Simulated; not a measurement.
# S⁺ in [Ne] 3s2 3p3: an all-electron calculation

Wanted: eigenvalues, radial structure and energy terms of the sulfur ion S+.

The numbers are computed with a radial shooting solver on a logarithmic mesh, Libxc functionals (scalar-relativistic Kohn-Sham, PBEsol, spin-polarised, spherical densities, finite nucleus; open shells are filled with parallel spins first), except any that are marked as measured or tabulated.

## 1. The atom as given

- element: sulfur (Z = 16)
- charge: +1
- electrons: 15
- configuration: [Ne] 3s2 3p3
- nuclear rms radius: 3.2611 fm

Outer shells as boxes (Hund's rule):

S⁺
```
[Ne] core
3s [↑↓]
3p [↑ ][↑ ][↑ ]
```

## 2. The run

Settings of this run:

```text
Z 16
configuration [Ne] 3s2 3p3
relativity scalar-relativistic
functional pbe_sol,pbe_sol
spin polarised
nucleus finite rms 3.2611 fm
c 137.035999084
```

**Question.** What will this run give?

**Answer**, as computed:

```
                        quantity                   value
                    total energy      -398.06067 hartree
exchange-correlation share of it                  6.18 %
                            −T/E                  1.0037
          highest occupied level       3p up, -17.850 eV
    most extended occupied level  3p up, <r> = 1.87 bohr
 radius at density 0.001 e/bohr³               3.67 bohr
    maxima of the radial density                       3
         ionisation energy, NIST        23.338 (exp.) eV
```

3 principal shells are occupied and 3 maxima appear in the radial density. Relativity lifts −T/E to 1.004. The top level binds by 17.850 eV, 76 % of the NIST ionisation energy of 23.338 eV; the potential of a semilocal functional falls off too fast, so its top eigenvalue is too shallow. Open shells are spherical and high-spin; term and fine-structure splittings are not resolved.

**Sources of the measured values.**

From NIST: ionisation energy of S⁺ 23.3379 eV.

Timing: the run behind this took 0.14 s of wall time on one thread (processor not recorded).
